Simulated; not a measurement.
**FH2InO: one structure at several levels**

A test off equilibrium: a structure displaced at random from a GFN2-xTB minimum is computed at several levels, and each is set against CCSD(T).

Computed with an electronic-structure code, Gaussian basis. Level: single points in def2-TZVPP.

Cores are frozen in the correlated methods. Filled d shells of the heavier atoms are correlated. Core potentials replace the inner electrons past krypton, and spin-orbit coupling is left out.

## Step 1: The starting structure

5 atoms, charge 0, spin multiplicity 1.

Atoms are counted from 1 here; the program's logs count them from 0.

Bond lengths: O1–In2 1.879 Å, O1–H4 1.153 Å, In2–F3 1.911 Å, In2–H5 1.673 Å. Angles: In2–O1–H4 98.3°, O1–In2–F3 110.2°, O1–In2–H5 128.8°, F3–In2–H5 121.0°.

Coordinates:

```xyz
5
FH2InO
O    -1.19380    0.39220   -0.68950
In    0.44250    0.22170    0.21910
F     0.57050   -1.50510    1.02670
H    -1.54400   -0.70360   -0.60740
H     1.70390    1.31670    0.32110
```

## Step 2: CCSD(T)/def2-TZVPP

Input file run/in.yaml:

```yaml
crystal:
  periodic: [false, false, false]
  atoms:
    - {symbol: O, position_ang: [-1.193800, 0.392200, -0.689500]}
    - {symbol: In, position_ang: [0.442500, 0.221700, 0.219100]}
    - {symbol: F, position_ang: [0.570500, -1.505100, 1.026700]}
    - {symbol: H, position_ang: [-1.544000, -0.703600, -0.607400]}
    - {symbol: H, position_ang: [1.703900, 1.316700, 0.321100]}
basis:
  gaussian: {orbitals: def2-TZVPP}
correlation: {method: ccsd_t}
output: {forces: true}
```

No record of the launch command was kept for these runs.

Standard output, shortened:

```text
Functional definition: HF
  name "HF"
  cite "Fock, Z. Phys. 61, 126 (1930) doi:10.1007/BF01340294"
  parent pbe
[...]
1046 factors; integrals over basis functions are off by at most 9.5e-4 eV
[...]
mean field -9925.43376222 eV, -364.7529630611 hartree, gradient 8.4e-6 eV, S^2 0.000000; 0 other end points of the search recorded, 0 dependent functions left out
6 core orbitals not correlated: weight in the atoms' cores, before any rotation towards them, 1.000 or more for the frozen orbitals, at most 0.000 for the correlated occupied ones
reference -9925.43376222 eV, -364.7529630611 hartree; 14, 14 occupied and 120, 120 virtual orbitals, 1046 factors
second order -21.65977446 eV of doubles, -0.00000000 eV of singles
cycle   1  -20.89022603 eV  change    7.7e-1 eV  update   1.3e-1
[...]
cycle  11  -21.55915687 eV  change    2.3e-5 eV  update   6.9e-6
perturbative correction -0.69884470 eV, -0.0256820692 hartree
[...]
working
Total energy: -9947.69176380 eV, -365.5709295319 hartree
Atom 0 at    -1.193800     0.392200    -0.689500 Å, force    -3.743230    -5.020463    -0.780214 eV/Å
Atom 1 at     0.442500     0.221700     0.219100 Å, force     2.481396     1.070124     0.778237 eV/Å
Atom 2 at     0.570500    -1.505100     1.026700 Å, force    -0.014110    -0.997095     0.412924 eV/Å
Atom 3 at    -1.544000    -0.703600    -0.607400 Å, force     1.123067     4.868895    -0.512926 eV/Å
Atom 4 at     1.703900     1.316700     0.321100 Å, force     0.152877     0.078540     0.101979 eV/Å
Dipole moment:     0.118472     0.237435    -0.075363 e Å
```

It took 90 s on 4 threads, shared host; peak memory 1.7 GiB.

## Step 3: PBE0-D4/def2-TZVPP

Edit run/in.yaml of step 2 so:

```diff
@@ -10,3 +10,3 @@
   gaussian: {orbitals: def2-TZVPP}
-correlation: {method: ccsd_t}
-output: {forces: true}
+hamiltonian: {xc: pbe0, dispersion: d4}
+output: {forces: true, orbitals: {seedname: orbitals}}
```

Standard output, shortened:

```text
Functional definition: PBE0
  name "PBE0"
  cite "Adamo & Barone, J. Chem. Phys. 110, 6158 (1999) doi:10.1063/1.478522"
  cite "Perdew, Burke & Ernzerhof, Phys. Rev. Lett. 77, 3865 (1996) doi:10.1103/PhysRevLett.77.3865"
[... 1 set-up line as earlier in the session ...]
[...]
906 factors; their error is unknown
[...]
mean field -9967.91113002 eV, -366.3139775353 hartree, gradient 2.5e-5 eV, S^2 0.000000; 0 other end points of the search recorded, 0 dependent functions left out
[...]
reference -9967.91117029 eV, -366.3139790155 hartree; 20, 20 occupied and 120, 120 virtual orbitals, 906 factors
Total energy: -9967.96443091 eV, -366.3159363071 hartree
Atom 0 at    -1.193800     0.392200    -0.689500 Å, force    -3.649112    -5.294643    -0.658200 eV/Å
Atom 1 at     0.442500     0.221700     0.219100 Å, force     2.348599     1.170079     0.683535 eV/Å
Atom 2 at     0.570500    -1.505100     1.026700 Å, force    -0.035371    -1.036486     0.416398 eV/Å
Atom 3 at    -1.544000    -0.703600    -0.607400 Å, force     1.137623     5.061038    -0.552322 eV/Å
Atom 4 at     1.703900     1.316700     0.321100 Å, force     0.198261     0.100012     0.110589 eV/Å
Dipole moment:     0.113590     0.224370    -0.075628 e Å
```

Run time: 1.3 s. Hardware: 4 threads, shared host; peak memory 0.24 GiB.

## Step 4: wB97M-V/def2-TZVPP

Edit run/in.yaml of step 3 so:

```diff
@@ -10,3 +10,3 @@
   gaussian: {orbitals: def2-TZVPP}
-hamiltonian: {xc: pbe0, dispersion: d4}
-output: {forces: true, orbitals: {seedname: orbitals}}
+hamiltonian: {xc: {name: wB97M-V}}
+output: {forces: true}
```

Standard output, shortened:

```text
Functional definition: wB97M-V
  name "wB97M-V"
  cite "Mardirossian & Head-Gordon, J. Chem. Phys. 144, 214110 (2016) doi:10.1063/1.4952647"
  cite "Becke, J. Chem. Phys. 107, 8554 (1997) doi:10.1063/1.475007"
  cite "Vydrov & Van Voorhis, J. Chem. Phys. 133, 244103 (2010) doi:10.1063/1.3521275"
  # Of w^i u^j: cxij and so on, Table III.
[...]
  gx(w, u) = 1 - cx + cx01*u + cx10*w
  gss(w, u) = css00 + css04*u^4 + css10*w + css20*w^2 + css43*w^4*u^3
  gos(w, u) = cos00 + cos10*w + (cos20 + cos21*u)*w^2 + (cos60 + cos61*u)*w^6
[...]
      + integral(e_c_pw_mod_opposite_spin*gos(b97_w_opposite, b97_u_opposite)) + vv10(b, c)
849 factors; their error is unknown
183 factors; integrals over basis functions are off by at most 2.3e-5 eV
[...]
mean field -9970.02312105 eV, -366.3915917741 hartree, gradient 3.4e-5 eV, S^2 0.000000; 0 other end points of the search recorded, 0 dependent functions left out
[...]
reference -9970.02318871 eV, -366.3915942605 hartree; 20, 20 occupied and 120, 120 virtual orbitals, 849 factors
Total energy: -9970.02318871 eV, -366.3915942605 hartree
Atom 0 at    -1.193800     0.392200    -0.689500 Å, force    -3.673121    -5.241752    -0.685002 eV/Å
Atom 1 at     0.442500     0.221700     0.219100 Å, force     2.471616     1.261560     0.703994 eV/Å
Atom 2 at     0.570500    -1.505100     1.026700 Å, force    -0.033205    -1.079484     0.436485 eV/Å
Atom 3 at    -1.544000    -0.703600    -0.607400 Å, force     1.110812     5.013169    -0.555107 eV/Å
Atom 4 at     1.703900     1.316700     0.321100 Å, force     0.123899     0.046507     0.099630 eV/Å
Dipole moment:     0.119848     0.221328    -0.070317 e Å
```

It took 4.1 s on 4 threads, shared host; peak memory 0.32 GiB.

## Step 5: r2SCAN-D4/def2-TZVPP

Edit run/in.yaml of step 4 so:

```diff
@@ -10,3 +10,3 @@
   gaussian: {orbitals: def2-TZVPP}
-hamiltonian: {xc: {name: wB97M-V}}
+hamiltonian: {xc: r2scan, dispersion: d4}
 output: {forces: true}
```

Standard output, shortened:

```text
Functional definition: r2SCAN
  name "r2SCAN"
  cite "Furness, Kaplan, Ning, Perdew & Sun, J. Phys. Chem. Lett. 11, 8208 (2020) doi:10.1021/acs.jpclett.0c02405"
  cite "Furness, Kaplan, Ning, Perdew & Sun, J. Phys. Chem. Lett. 11, 9248 (2020) doi:10.1021/acs.jpclett.0c03077"
  parent r2scan
[...]
813 factors; their error is unknown
[...]
mean field -9972.65742368 eV, -366.4884006104 hartree, gradient 1.7e-5 eV, S^2 0.000000; 0 other end points of the search recorded, 0 dependent functions left out
[...]
reference -9972.65744203 eV, -366.4884012848 hartree; 20, 20 occupied and 120, 120 virtual orbitals, 813 factors
Total energy: -9972.67148554 eV, -366.4889173742 hartree
Atom 0 at    -1.193800     0.392200    -0.689500 Å, force    -3.706525    -5.057223    -0.746878 eV/Å
Atom 1 at     0.442500     0.221700     0.219100 Å, force     2.496050     1.266700     0.712268 eV/Å
Atom 2 at     0.570500    -1.505100     1.026700 Å, force    -0.046274    -1.111205     0.441233 eV/Å
Atom 3 at    -1.544000    -0.703600    -0.607400 Å, force     1.093250     4.834061    -0.516581 eV/Å
Atom 4 at     1.703900     1.316700     0.321100 Å, force     0.163498     0.067666     0.109959 eV/Å
Dipole moment:     0.103172     0.218907    -0.078591 e Å
```

It took 1.9 s on 4 threads, shared host; peak memory 0.17 GiB.

## Step 6: PBE-D4/def2-TZVPP

Edit run/in.yaml of step 5 so:

```diff
@@ -10,3 +10,3 @@
   gaussian: {orbitals: def2-TZVPP}
-hamiltonian: {xc: r2scan, dispersion: d4}
+hamiltonian: {xc: pbe, dispersion: d4}
 output: {forces: true}
```

Standard output, shortened:

```text
Functional definition: PBE
  name "PBE"
[... 2 set-up lines as earlier in the session ...]
[...]
813 factors; their error is unknown
[...]
mean field -9968.15914949 eV, -366.3230920828 hartree, gradient 6.6e-5 eV, S^2 0.000000; 0 other end points of the search recorded, 0 dependent functions left out
[...]
reference -9968.15920767 eV, -366.3230942207 hartree; 20, 20 occupied and 120, 120 virtual orbitals, 813 factors
Total energy: -9968.22273213 eV, -366.3254287016 hartree
Atom 0 at    -1.193800     0.392200    -0.689500 Å, force    -3.909567    -4.650179    -0.960914 eV/Å
Atom 1 at     0.442500     0.221700     0.219100 Å, force     2.630628     1.491866     0.695642 eV/Å
Atom 2 at     0.570500    -1.505100     1.026700 Å, force     0.000877    -1.513341     0.636586 eV/Å
Atom 3 at    -1.544000    -0.703600    -0.607400 Å, force     0.976850     4.479926    -0.489808 eV/Å
Atom 4 at     1.703900     1.316700     0.321100 Å, force     0.301212     0.191727     0.118493 eV/Å
Dipole moment:     0.089796     0.208412    -0.081222 e Å
```

Run time: 1 s. Hardware: 4 threads, shared host; peak memory 0.15 GiB.

## Step 7: wB97X-V/def2-TZVPP

Edit run/in.yaml of step 6 so:

```diff
@@ -10,3 +10,3 @@
   gaussian: {orbitals: def2-TZVPP}
-hamiltonian: {xc: pbe, dispersion: d4}
+hamiltonian: {xc: {name: wB97X-V}}
 output: {forces: true}
```

The log in run was not kept; the run's report gives a total energy of -9970.575788 eV.

Run time: 3.3 s. Hardware: 4 threads, shared host; peak memory 0.31 GiB.

## Step 8: r2SCAN0-D4/def2-TZVPP

Edit run/in.yaml of step 7 so:

```diff
@@ -10,3 +10,3 @@
   gaussian: {orbitals: def2-TZVPP}
-hamiltonian: {xc: {name: wB97X-V}}
+hamiltonian: {xc: {name: r2SCAN0}, dispersion: d4}
 output: {forces: true}
```

The log in run was not kept; the run's report gives a total energy of -9970.886983 eV.

Run time: 2.2 s. Hardware: 4 threads, shared host; peak memory 0.26 GiB.

## Step 9: Side by side

| method | RMS force component (eV/Å) | RMS error against CCSD(T) (eV/Å) | angle to CCSD(T) forces (°) | dipole (D) |
| --- | --- | --- | --- | --- |
| CCSD(T) | 2.224 | reference | reference | 1.32 |
| PBE0-D4 | 2.275 | 0.109 | 2.4 | 1.26 |
| wB97M-V | 2.276 | 0.096 | 2.0 | 1.26 |
| r2SCAN-D4 | 2.229 | 0.065 | 1.7 | 1.22 |
| PBE-D4 | 2.184 | 0.249 | 6.4 | 1.16 |
| wB97X-V | 2.287 | 0.118 | 2.5 | 1.23 |
| r2SCAN0-D4 | 2.316 | 0.202 | 4.5 | 1.31 |

Energy less the free neutral atoms in their ground states at the same level (atoms from separate runs):

Differences are taken before rounding.

| method | rung | energy less atoms (kJ/mol) | from CCSD(T) (kJ/mol) |
| --- | --- | --- | --- |
| PBE-D4 | GGA | -1391.7 | -59.9 |
| r2SCAN-D4 | meta-GGA | -1368.8 | -37.1 |
| PBE0-D4 | hybrid | -1326.2 | +5.5 |
| r2SCAN0-D4 | hybrid | -1306.6 | +25.1 |
| wB97X-V | range-separated hybrid | -1373.8 | -42.1 |
| wB97M-V | range-separated hybrid | -1365.5 | -33.7 |
| Hartree-Fock | wavefunction | -829.4 | +502.4 |
| MP2 | wavefunction | -1375.7 | -44.0 |
| CCSD | wavefunction | -1297.2 | +34.6 |
| CCSD(T) | wavefunction | -1331.7 | 0 |

Cost and force error (times from a shared host):

| method | time | RMS force error (eV/Å) |
| --- | --- | --- |
| CCSD(T) | 90 s | 0 |
| PBE0-D4 | 1.3 s | 0.109 |
| wB97M-V | 4.1 s | 0.096 |
| r2SCAN-D4 | 1.9 s | 0.065 |
| PBE-D4 | 1 s | 0.249 |
| wB97X-V | 3.3 s | 0.118 |
| r2SCAN0-D4 | 2.2 s | 0.202 |

## Step 10: Summary of results

| quantity | value |
| --- | --- |
| energy less free atoms, CCSD(T)/def2-TZVPP | -1331.7 kJ/mol |
| RMS force component | 2.184 to 2.316 eV/Å over the methods |
| RMS force error | PBE0-D4 0.109, wB97M-V 0.096, r2SCAN-D4 0.065, PBE-D4 0.249, wB97X-V 0.118, r2SCAN0-D4 0.202 eV/Å |
| HOMO and LUMO, PBE0-D4 | -9.06 and -1.29 eV |
| T1 diagnostic | 0.017 |

**Reading.** Against CCSD(T) the functionals' energies less atoms differ by -59.9 to +25.1 kJ/mol, PBE-D4 by -59.9 kJ/mol. CCSD(T) in triple zeta still lacks some correlation energy of the bonds, so part of these gaps is its own basis error and they don't rank the functionals. The forces of r2SCAN-D4 come nearest to CCSD(T), those of PBE-D4 are farthest. Frozen-core CCSD(T) forces in triple zeta carry basis errors of their own, and this is one geometry, so small gaps rank nothing.
